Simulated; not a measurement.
# GeCN (doublet): PBE, r2SCAN, PBE0, B3LYP, wB97M-V, B2PLYP, RPA-PBE over vertical spin and charge gaps, cc-pVTZ, part 2 of 3

Gaussian basis; cc-pVTZ, all electrons in the functionals, frozen cores in the correlation of double hybrids and RPA. Earlier steps stand in the parts before.

### 13 PBE0, charge 1, triplet

Contents of in.yaml:

```yaml
crystal:
  periodic: [false, false, false]
  atoms:
    - {symbol: Ge, position_ang: [0.000000, 0.000000, 1.684600]}
    - {symbol: C, position_ang: [0.000000, 0.000000, -0.262100]}
    - {symbol: N, position_ang: [0.000000, 0.000000, -1.422500]}
basis:
  gaussian: {orbitals: cc-pVTZ}
total_charge: 1
magnetization: {spin_polarized: true, initial_magnetization: 2}
hamiltonian: {xc: {name: PBE0}}
output: {forces: true, orbitals: {seedname: orbitals}}
```

Launch:

```
$ dft run in.yaml --threads 2 --pin off --events-out ev --progress --plain --max-ram 24576MiB --backend cuda --devices 0, --max-vram 18GiB
```

Output, cut to the lines that bear on the results:

```text
Functional definition: PBE0
  name "PBE0"
  cite "Adamo & Barone, J. Chem. Phys. 110, 6158 (1999) doi:10.1063/1.478522"
  cite "Perdew, Burke & Ernzerhof, Phys. Rev. Lett. 77, 3865 (1996) doi:10.1103/PhysRevLett.77.3865"
  parent pbe
[...]
765 factors; their error is unknown
[...]
mean field -59023.31052122 eV, -2169.0666542180 hartree, gradient 2.8e-5 eV, S^2 2.009367; 4 other end points of the search recorded, 0 dependent functions left out
[...]
reference -59023.31054472 eV, -2169.0666550818 hartree; 23, 21 occupied and 80, 82 virtual orbitals, 765 factors
Total energy: -59023.31054472 eV, -2169.0666550818 hartree
Atom 0 at     0.000000     0.000000     1.684600 Å, force     0.000000    -0.000000    -0.364760 eV/Å
Atom 1 at     0.000000     0.000000    -0.262100 Å, force    -0.000000     0.000000     0.645802 eV/Å
Atom 2 at     0.000000     0.000000    -1.422500 Å, force     0.000000    -0.000000    -0.281042 eV/Å
Dipole moment:     0.000000    -0.000000     0.590622 e Å
```

Wall time 7.5 s (1 × H100 (card shared with other runs) with 2 threads of AMD EPYC 7R13, shared host); peak host memory 0.79 GiB.

From the report: ⟨S²⟩ of the determinant 2.009 (pure triplet: 2.00).

From charge 0, doublet: +1105.8 kJ/mol.

The fields below are evaluated on a grid from the run's orbitals.

Frontier orbitals at PBE0/cc-pVTZ (alpha spin), with the share of their density that lies nearest to each atom:

```
orbital  energy (eV)                    lies on
   HOMO       -13.01          Ge1 85 %; N3 10 %
   LUMO       -10.84  Ge1 84 %; N3 10 %; C2 6 %
```

ELF in a plane through or near 3 of the atoms.

Values, 10 rows by 14 columns:
```
0.00 0.00 0.00 0.00 0.00 0.00 0.00 0.00 0.00 0.00 0.00 0.00 0.00 0.00
0.00 0.00 0.00 0.01 0.02 0.05 0.08 0.03 0.01 0.01 0.02 0.01 0.00 0.00
0.00 0.00 0.01 0.09 0.17 0.19 0.31 0.20 0.05 0.07 0.13 0.10 0.01 0.00
0.00 0.00 0.16 0.59 0.68 0.59 0.70 0.66 0.33 0.15 0.24 0.43 0.12 0.00
0.00 0.00 0.49 0.89 0.85 0.63 0.48 0.68 0.52 0.62 0.42 0.41 0.31 0.01
0.00 0.01 0.56 0.91 0.65 0.33 0.32 0.50 0.50 0.66 0.63 0.37 0.36 0.02
0.00 0.00 0.33 0.79 0.84 0.73 0.75 0.77 0.48 0.21 0.19 0.46 0.22 0.01
0.00 0.00 0.05 0.29 0.41 0.36 0.52 0.43 0.15 0.15 0.26 0.26 0.05 0.00
0.00 0.00 0.00 0.04 0.10 0.13 0.22 0.12 0.03 0.04 0.07 0.06 0.01 0.00
0.00 0.00 0.00 0.00 0.00 0.01 0.01 0.01 0.00 0.00 0.00 0.00 0.00 0.00
```
The map spans 8.6 Å across and 5.2 Å up, centred on the molecule. Atoms in the plane (x, y in Å): Ge1 (1.7, 0.0), C2 (-0.3, 0.0), N3 (-1.4, 0.0).

On the surface of density 0.002 e/bohr³ the electrostatic potential runs from 3.43 V near N3 to 9.42 V near Ge1.

The spin density lies nearest to Ge1 67 %; N3 18 %; C2 15 %.

### 14 B3LYP, charge 0, doublet

Contents of in.yaml:

```yaml
crystal:
  periodic: [false, false, false]
  atoms:
    - {symbol: Ge, position_ang: [0.000000, 0.000000, 1.684600]}
    - {symbol: C, position_ang: [0.000000, 0.000000, -0.262100]}
    - {symbol: N, position_ang: [0.000000, 0.000000, -1.422500]}
basis:
  gaussian: {orbitals: cc-pVTZ}
magnetization: {spin_polarized: true, initial_magnetization: 1}
hamiltonian: {xc: {name: B3LYP}}
```

Same command.

Output, cut to the lines that bear on the results:

```text
Functional definition: B3LYP
  name "B3LYP"
  cite "Stephens, Devlin, Chabalowski & Frisch, J. Phys. Chem. 98, 11623 (1994) doi:10.1021/j100096a001"
  cite "Becke, Phys. Rev. A 38, 3098 (1988) doi:10.1103/PhysRevA.38.3098"
  cite "Lee, Yang & Parr, Phys. Rev. B 37, 785 (1988) doi:10.1103/PhysRevB.37.785"
  cite "Vosko, Wilk & Nusair, Can. J. Phys. 58, 1200 (1980) doi:10.1139/p80-159"
[...]
753 factors; their error is unknown
[...]
mean field -59046.32712967 eV, -2169.9124989772 hartree, gradient 3.9e-5 eV, S^2 0.754925; 1 other end points of the search recorded, 0 dependent functions left out
reference -59046.32730914 eV, -2169.9125055729 hartree; 23, 22 occupied and 80, 81 virtual orbitals, 753 factors
Total energy: -59046.32730914 eV, -2169.9125055729 hartree
```

Wall time 4.8 s (1 × H100 (card shared with other runs) with 2 threads of AMD EPYC 7R13, shared host); peak host memory 0.77 GiB.

From the report: ⟨S²⟩ of the determinant 0.755 (pure doublet: 0.75).

### 15 B3LYP, charge 0, quartet

in.yaml, as its differences from that of step 14:

```diff
@@ -8,3 +8,3 @@
   gaussian: {orbitals: cc-pVTZ}
-magnetization: {spin_polarized: true, initial_magnetization: 1}
+magnetization: {spin_polarized: true, initial_magnetization: 3}
 hamiltonian: {xc: {name: B3LYP}}
```

Same command.

Output, cut to the lines that bear on the results:

```text
Functional definition: B3LYP
  name "B3LYP"
  cite "Stephens, Devlin, Chabalowski & Frisch, J. Phys. Chem. 98, 11623 (1994) doi:10.1021/j100096a001"
  cite "Becke, Phys. Rev. A 38, 3098 (1988) doi:10.1103/PhysRevA.38.3098"
  cite "Lee, Yang & Parr, Phys. Rev. B 37, 785 (1988) doi:10.1103/PhysRevB.37.785"
  cite "Vosko, Wilk & Nusair, Can. J. Phys. 58, 1200 (1980) doi:10.1139/p80-159"
[...]
753 factors; their error is unknown
[...]
mean field -59043.31953027 eV, -2169.8019717381 hartree, gradient 6.1e-5 eV, S^2 3.755632; 1 other end points of the search recorded, 0 dependent functions left out
reference -59043.31970997 eV, -2169.8019783418 hartree; 24, 21 occupied and 79, 82 virtual orbitals, 753 factors
Total energy: -59043.31970997 eV, -2169.8019783418 hartree
```

It took 4.8 s on 1 × H100 (card shared with other runs) with 2 threads of AMD EPYC 7R13, shared host; peak host memory 0.77 GiB.

From the report: ⟨S²⟩ of the determinant 3.756 (pure quartet: 3.75).

From charge 0, doublet: +290.2 kJ/mol.

### 16 B3LYP, charge 1, singlet

in.yaml, as its differences from that of step 15:

```diff
@@ -8,3 +8,4 @@
   gaussian: {orbitals: cc-pVTZ}
-magnetization: {spin_polarized: true, initial_magnetization: 3}
+total_charge: 1
+magnetization: {spin_polarized: true, initial_magnetization: 0}
 hamiltonian: {xc: {name: B3LYP}}
```

Launch:

```
$ dft run in.yaml --threads 1 --pin off --events-out ev --progress --plain --max-ram 4096MiB --backend cpu
```

Output, cut to the lines that bear on the results:

```text
Functional definition: B3LYP
  name "B3LYP"
  cite "Stephens, Devlin, Chabalowski & Frisch, J. Phys. Chem. 98, 11623 (1994) doi:10.1021/j100096a001"
  cite "Becke, Phys. Rev. A 38, 3098 (1988) doi:10.1103/PhysRevA.38.3098"
  cite "Lee, Yang & Parr, Phys. Rev. B 37, 785 (1988) doi:10.1103/PhysRevB.37.785"
  cite "Vosko, Wilk & Nusair, Can. J. Phys. 58, 1200 (1980) doi:10.1139/p80-159"
[...]
753 factors; their error is unknown
[...]
mean field -59038.01965302 eV, -2169.6072048414 hartree, gradient 9.0e-6 eV, S^2 0.000000; 0 other end points of the search recorded, 0 dependent functions left out
reference -59038.01983558 eV, -2169.6072115503 hartree; 22, 22 occupied and 81, 81 virtual orbitals, 753 factors
Total energy: -59038.01983558 eV, -2169.6072115503 hartree
```

Run time: 3.1 s. Hardware: 1 thread of AMD EPYC 7R13, shared host; peak memory 0.25 GiB.

From the report: ⟨S²⟩ of the determinant 0.000 (pure singlet: 0.00).

From charge 0, doublet: +801.5 kJ/mol.

### 17 B3LYP, charge 1, triplet

in.yaml, as its differences from that of step 16:

```diff
@@ -9,3 +9,3 @@
 total_charge: 1
-magnetization: {spin_polarized: true, initial_magnetization: 0}
+magnetization: {spin_polarized: true, initial_magnetization: 2}
 hamiltonian: {xc: {name: B3LYP}}
```

Launch:

```
$ dft run in.yaml --threads 2 --pin off --events-out ev --progress --plain --max-ram 24576MiB --backend cuda --devices 0, --max-vram 18GiB
```

Output, cut to the lines that bear on the results:

```text
Functional definition: B3LYP
  name "B3LYP"
  cite "Stephens, Devlin, Chabalowski & Frisch, J. Phys. Chem. 98, 11623 (1994) doi:10.1021/j100096a001"
  cite "Becke, Phys. Rev. A 38, 3098 (1988) doi:10.1103/PhysRevA.38.3098"
  cite "Lee, Yang & Parr, Phys. Rev. B 37, 785 (1988) doi:10.1103/PhysRevB.37.785"
  cite "Vosko, Wilk & Nusair, Can. J. Phys. 58, 1200 (1980) doi:10.1139/p80-159"
[...]
753 factors; their error is unknown
[...]
mean field -59034.77273565 eV, -2169.4878828291 hartree, gradient 1.8e-5 eV, S^2 2.008437; 5 other end points of the search recorded, 0 dependent functions left out
reference -59034.77291638 eV, -2169.4878894707 hartree; 23, 21 occupied and 80, 82 virtual orbitals, 753 factors
Total energy: -59034.77291638 eV, -2169.4878894707 hartree
```

Run time: 4.1 s. Hardware: 1 × H100 (card shared with other runs) with 2 threads of AMD EPYC 7R13, shared host; peak host memory 0.78 GiB.

From the report: ⟨S²⟩ of the determinant 2.008 (pure triplet: 2.00).

From charge 0, doublet: +1114.8 kJ/mol.

### 18 wB97M-V, charge 0, doublet

in.yaml, as its differences from that of step 17:

```diff
@@ -8,4 +8,4 @@
   gaussian: {orbitals: cc-pVTZ}
-total_charge: 1
-magnetization: {spin_polarized: true, initial_magnetization: 2}
-hamiltonian: {xc: {name: B3LYP}}
+magnetization: {spin_polarized: true, initial_magnetization: 1}
+hamiltonian: {xc: {name: wB97M-V}}
+output: {forces: true, orbitals: {seedname: orbitals}}
```

Same command.

Output:

```text
Functional definition: wB97M-V
  name "wB97M-V"
  cite "Mardirossian & Head-Gordon, J. Chem. Phys. 144, 214110 (2016) doi:10.1063/1.4952647"
  cite "Becke, J. Chem. Phys. 107, 8554 (1997) doi:10.1063/1.475007"
  cite "Vydrov & Van Voorhis, J. Chem. Phys. 133, 244103 (2010) doi:10.1063/1.3521275"
  # Of w^i u^j: cxij and so on, Table III.
  parameter omega = 0.3/bohr
  parameter cx = 0.15
  parameter cx01 = 1.007
  parameter cx10 = 0.259
  parameter css00 = 0.443
  parameter css04 = -1.437
  parameter css10 = -4.535
  parameter css20 = -3.390
  parameter css43 = 4.278
  parameter cos00 = 1.000
  parameter cos10 = 1.358
  parameter cos20 = 2.924
  parameter cos21 = -8.812
  parameter cos60 = -1.390
  parameter cos61 = 9.142
  parameter b = 6.0
  parameter c = 0.01
  gx(w, u) = 1 - cx + cx01*u + cx10*w
  gss(w, u) = css00 + css04*u^4 + css10*w + css20*w^2 + css43*w^4*u^3
  gos(w, u) = cos00 + cos10*w + (cos20 + cos21*u)*w^2 + (cos60 + cos61*u)*w^6
  exchange = spin_sum(e_x_unif_sr(omega)*gx(b97_w, b97_u_x)) + cx*exact_x_sr(omega) + exact_x_lr(omega)
  correlation = spin_sum(e_c_pw_mod_same_spin*gss(b97_w, b97_u_same))
      + integral(e_c_pw_mod_opposite_spin*gos(b97_w_opposite, b97_u_opposite)) + vv10(b, c)
746 factors; their error is unknown
136 factors; integrals over basis functions are off by at most 1.2e-4 eV
mean field evaluation 1: about -59034.6305 eV, gradient 3.5e1 eV
mean field evaluation 2: about -59026.0678 eV, gradient 5.4e1 eV
mean field evaluation 4: about -59041.1351 eV, gradient 4.0e0 eV
mean field evaluation 8: about -59041.2354 eV, gradient 1.4e-1 eV
mean field evaluation 16: about -59041.3586 eV, gradient 1.8e-3 eV
mean field -59041.35855503 eV, -2169.7299072273 hartree, gradient 3.8e-5 eV, S^2 0.755351; 0 other end points of the search recorded, 0 dependent functions left out
the calculation of the forces begins
reference -59041.35858564 eV, -2169.7299083522 hartree; 23, 22 occupied and 80, 81 virtual orbitals, 746 factors
Total energy: -59041.35858564 eV, -2169.7299083522 hartree
Atom 0 at     0.000000     0.000000     1.684600 Å, force    -0.000000    -0.000000     0.112148 eV/Å
Atom 1 at     0.000000     0.000000    -0.262100 Å, force     0.000000     0.000000    -0.469537 eV/Å
Atom 2 at     0.000000     0.000000    -1.422500 Å, force    -0.000000    -0.000000     0.357389 eV/Å
Dipole moment:     0.000000    -0.000000     0.756892 e Å
```

Wall time 9 s (1 × H100 (card shared with other runs) with 2 threads of AMD EPYC 7R13, shared host); peak host memory 0.84 GiB.

From the report: ⟨S²⟩ of the determinant 0.755 (pure doublet: 0.75).

### 19 wB97M-V, charge 0, quartet

in.yaml, as its differences from that of step 18:

```diff
@@ -8,4 +8,4 @@
   gaussian: {orbitals: cc-pVTZ}
-magnetization: {spin_polarized: true, initial_magnetization: 1}
+magnetization: {spin_polarized: true, initial_magnetization: 3}
 hamiltonian: {xc: {name: wB97M-V}}
-output: {forces: true, orbitals: {seedname: orbitals}}
+output: {orbitals: {seedname: orbitals}}
```

Launched as before.

Output, cut to the lines that bear on the results:

```text
Functional definition: wB97M-V
  name "wB97M-V"
  cite "Mardirossian & Head-Gordon, J. Chem. Phys. 144, 214110 (2016) doi:10.1063/1.4952647"
  cite "Becke, J. Chem. Phys. 107, 8554 (1997) doi:10.1063/1.475007"
  cite "Vydrov & Van Voorhis, J. Chem. Phys. 133, 244103 (2010) doi:10.1063/1.3521275"
  # Of w^i u^j: cxij and so on, Table III.
[...]
  gx(w, u) = 1 - cx + cx01*u + cx10*w
[...]
      + integral(e_c_pw_mod_opposite_spin*gos(b97_w_opposite, b97_u_opposite)) + vv10(b, c)
746 factors; their error is unknown
136 factors; integrals over basis functions are off by at most 1.2e-4 eV
[...]
mean field -59038.35278259 eV, -2169.6194471274 hartree, gradient 6.2e-5 eV, S^2 3.754869; 0 other end points of the search recorded, 0 dependent functions left out
reference -59038.35281226 eV, -2169.6194482177 hartree; 24, 21 occupied and 79, 82 virtual orbitals, 746 factors
Total energy: -59038.35281226 eV, -2169.6194482177 hartree
```

Run time: 6.5 s. Hardware: 1 × H100 (card shared with other runs) with 2 threads of AMD EPYC 7R13, shared host; peak host memory 0.84 GiB.

From the report: ⟨S²⟩ of the determinant 3.755 (pure quartet: 3.75).

From charge 0, doublet: +290.0 kJ/mol.

### 20 wB97M-V, charge 1, singlet

in.yaml, as its differences from that of step 19:

```diff
@@ -8,4 +8,5 @@
   gaussian: {orbitals: cc-pVTZ}
-magnetization: {spin_polarized: true, initial_magnetization: 3}
+total_charge: 1
+magnetization: {spin_polarized: true, initial_magnetization: 0}
 hamiltonian: {xc: {name: wB97M-V}}
-output: {orbitals: {seedname: orbitals}}
+output: {forces: true, orbitals: {seedname: orbitals}}
```

Launch:

```
$ dft run in.yaml --threads 1 --pin off --events-out ev --progress --plain --max-ram 4096MiB --backend cpu
```

Output, cut to the lines that bear on the results:

```text
Functional definition: wB97M-V
  name "wB97M-V"
  cite "Mardirossian & Head-Gordon, J. Chem. Phys. 144, 214110 (2016) doi:10.1063/1.4952647"
  cite "Becke, J. Chem. Phys. 107, 8554 (1997) doi:10.1063/1.475007"
  cite "Vydrov & Van Voorhis, J. Chem. Phys. 133, 244103 (2010) doi:10.1063/1.3521275"
  # Of w^i u^j: cxij and so on, Table III.
[...]
  gx(w, u) = 1 - cx + cx01*u + cx10*w
[...]
reference -59033.12261348 eV, -2169.4272419579 hartree; 22, 22 occupied and 81, 81 virtual orbitals, 746 factors
Total energy: -59033.12261348 eV, -2169.4272419579 hartree
Atom 0 at     0.000000     0.000000     1.684600 Å, force    -0.000000    -0.000000    -0.727067 eV/Å
Atom 1 at     0.000000     0.000000    -0.262100 Å, force     0.000000     0.000000     0.386503 eV/Å
Atom 2 at     0.000000     0.000000    -1.422500 Å, force    -0.000000    -0.000000     0.340564 eV/Å
Dipole moment:     0.000000    -0.000000     0.892752 e Å
```

It took 10 s on 1 thread of AMD EPYC 7R13, shared host; peak memory 0.35 GiB.

From the report: ⟨S²⟩ of the determinant 0.000 (pure singlet: 0.00).

From charge 0, doublet: +794.7 kJ/mol.

### 21 wB97M-V, charge 1, triplet

in.yaml, as its differences from that of step 20:

```diff
@@ -9,3 +9,3 @@
 total_charge: 1
-magnetization: {spin_polarized: true, initial_magnetization: 0}
+magnetization: {spin_polarized: true, initial_magnetization: 2}
 hamiltonian: {xc: {name: wB97M-V}}
```

Launch:

```
$ dft run in.yaml --threads 2 --pin off --events-out ev --progress --plain --max-ram 24576MiB --backend cuda --devices 0, --max-vram 18GiB
```

Output:

```text
Functional definition: wB97M-V
  name "wB97M-V"
  cite "Mardirossian & Head-Gordon, J. Chem. Phys. 144, 214110 (2016) doi:10.1063/1.4952647"
  cite "Becke, J. Chem. Phys. 107, 8554 (1997) doi:10.1063/1.475007"
  cite "Vydrov & Van Voorhis, J. Chem. Phys. 133, 244103 (2010) doi:10.1063/1.3521275"
  # Of w^i u^j: cxij and so on, Table III.
  parameter omega = 0.3/bohr
  parameter cx = 0.15
  parameter cx01 = 1.007
  parameter cx10 = 0.259
  parameter css00 = 0.443
  parameter css04 = -1.437
  parameter css10 = -4.535
  parameter css20 = -3.390
  parameter css43 = 4.278
  parameter cos00 = 1.000
  parameter cos10 = 1.358
  parameter cos20 = 2.924
  parameter cos21 = -8.812
  parameter cos60 = -1.390
  parameter cos61 = 9.142
  parameter b = 6.0
  parameter c = 0.01
  gx(w, u) = 1 - cx + cx01*u + cx10*w
  gss(w, u) = css00 + css04*u^4 + css10*w + css20*w^2 + css43*w^4*u^3
  gos(w, u) = cos00 + cos10*w + (cos20 + cos21*u)*w^2 + (cos60 + cos61*u)*w^6
  exchange = spin_sum(e_x_unif_sr(omega)*gx(b97_w, b97_u_x)) + cx*exact_x_sr(omega) + exact_x_lr(omega)
  correlation = spin_sum(e_c_pw_mod_same_spin*gss(b97_w, b97_u_same))
      + integral(e_c_pw_mod_opposite_spin*gos(b97_w_opposite, b97_u_opposite)) + vv10(b, c)
746 factors; their error is unknown
136 factors; integrals over basis functions are off by at most 1.2e-4 eV
mean field evaluation 1: about -59005.0785 eV, gradient 6.3e1 eV
mean field evaluation 2: about -58807.9636 eV, gradient 1.4e2 eV
mean field evaluation 4: about -59029.0666 eV, gradient 7.9e0 eV
mean field evaluation 8: about -59029.5445 eV, gradient 3.9e-1 eV
mean field evaluation 16: about -59029.6705 eV, gradient 4.0e-3 eV
mean field evaluation 32: about -59028.9334 eV, gradient 7.4e0 eV
mean field -59029.67047839 eV, -2169.3003783332 hartree, gradient 4.2e-5 eV, S^2 2.007395; 4 other end points of the search recorded, 0 dependent functions left out
the calculation of the forces begins
reference -59029.67051178 eV, -2169.3003795602 hartree; 23, 21 occupied and 80, 82 virtual orbitals, 746 factors
Total energy: -59029.67051178 eV, -2169.3003795602 hartree
Atom 0 at     0.000000     0.000000     1.684600 Å, force     0.000000    -0.000000    -0.562884 eV/Å
Atom 1 at     0.000000     0.000000    -0.262100 Å, force     0.000000     0.000000     0.369034 eV/Å
Atom 2 at     0.000000     0.000000    -1.422500 Å, force    -0.000000    -0.000000     0.193850 eV/Å
Dipole moment:     0.000000    -0.000000     0.736897 e Å
```

It took 5 s on 1 × H100 (card shared with other runs) with 2 threads of AMD EPYC 7R13, shared host; peak host memory 0.85 GiB.

From the report: ⟨S²⟩ of the determinant 2.007 (pure triplet: 2.00).

From charge 0, doublet: +1127.7 kJ/mol.

### 22 B2PLYP, charge 0, doublet

Contents of in.yaml:

```yaml
crystal:
  periodic: [false, false, false]
  atoms:
    - {symbol: Ge, position_ang: [0.000000, 0.000000, 1.684600]}
    - {symbol: C, position_ang: [0.000000, 0.000000, -0.262100]}
    - {symbol: N, position_ang: [0.000000, 0.000000, -1.422500]}
basis:
  gaussian: {orbitals: cc-pVTZ}
magnetization: {spin_polarized: true, initial_magnetization: 1}
hamiltonian: {xc: {name: B2PLYP}}
correlation: {electrons: outside_noble_gas}
```

Launched as before.

Output, cut to the lines that bear on the results:

```text
Functional definition: B2PLYP
  name "B2PLYP"
  cite "Grimme, J. Chem. Phys. 124, 034108 (2006) doi:10.1063/1.2148954"
  cite "Becke, Phys. Rev. A 38, 3098 (1988) doi:10.1103/PhysRevA.38.3098"
  cite "Lee, Yang & Parr, Phys. Rev. B 37, 785 (1988) doi:10.1103/PhysRevB.37.785"
[...]
652 factors; integrals over basis functions are off by at most 1.3e-3 eV
[...]
mean field -59028.35310717 eV, -2169.2519658338 hartree, gradient 4.3e-6 eV, S^2 0.763807; 0 other end points of the search recorded, 0 dependent functions left out
16 core orbitals not correlated: weight in the atoms' cores, before any rotation towards them, 0.999 or more for the frozen orbitals, at most 0.001 for the correlated occupied ones
reference -59028.35322063 eV, -2169.2519700033 hartree; 7, 6 occupied and 80, 81 virtual orbitals, 652 factors
second order -13.64353833 eV of doubles, -0.00000000 eV of singles
Total energy: -59032.03697598 eV, -2169.3873455154 hartree
```

It took 8.5 s on 1 × H100 (card shared with other runs) with 2 threads of AMD EPYC 7R13, shared host; peak host memory 0.75 GiB.

From the report: ⟨S²⟩ of the determinant 0.764 (pure doublet: 0.75).

### 23 B2PLYP, charge 0, quartet

in.yaml, as its differences from that of step 22:

```diff
@@ -8,3 +8,3 @@
   gaussian: {orbitals: cc-pVTZ}
-magnetization: {spin_polarized: true, initial_magnetization: 1}
+magnetization: {spin_polarized: true, initial_magnetization: 3}
 hamiltonian: {xc: {name: B2PLYP}}
```

Same command.

Output, cut to the lines that bear on the results:

```text
Functional definition: B2PLYP
  name "B2PLYP"
  cite "Grimme, J. Chem. Phys. 124, 034108 (2006) doi:10.1063/1.2148954"
  cite "Becke, Phys. Rev. A 38, 3098 (1988) doi:10.1103/PhysRevA.38.3098"
  cite "Lee, Yang & Parr, Phys. Rev. B 37, 785 (1988) doi:10.1103/PhysRevB.37.785"
[...]
652 factors; integrals over basis functions are off by at most 1.3e-3 eV
[...]
mean field -59025.55898153 eV, -2169.1492836103 hartree, gradient 9.8e-6 eV, S^2 3.761711; 2 other end points of the search recorded, 0 dependent functions left out
16 core orbitals not correlated: weight in the atoms' cores, before any rotation towards them, 0.999 or more for the frozen orbitals, at most 0.001 for the correlated occupied ones
reference -59025.55909588 eV, -2169.1492878128 hartree; 8, 5 occupied and 79, 82 virtual orbitals, 652 factors
second order -13.30771821 eV of doubles, -0.00000000 eV of singles
Total energy: -59029.15217980 eV, -2169.2813312112 hartree
```

Wall time 6.5 s (1 × H100 (card shared with other runs) with 2 threads of AMD EPYC 7R13, shared host); peak host memory 0.76 GiB.

From the report: ⟨S²⟩ of the determinant 3.762 (pure quartet: 3.75).

From charge 0, doublet: +278.3 kJ/mol.

[end of part 2 of 3]
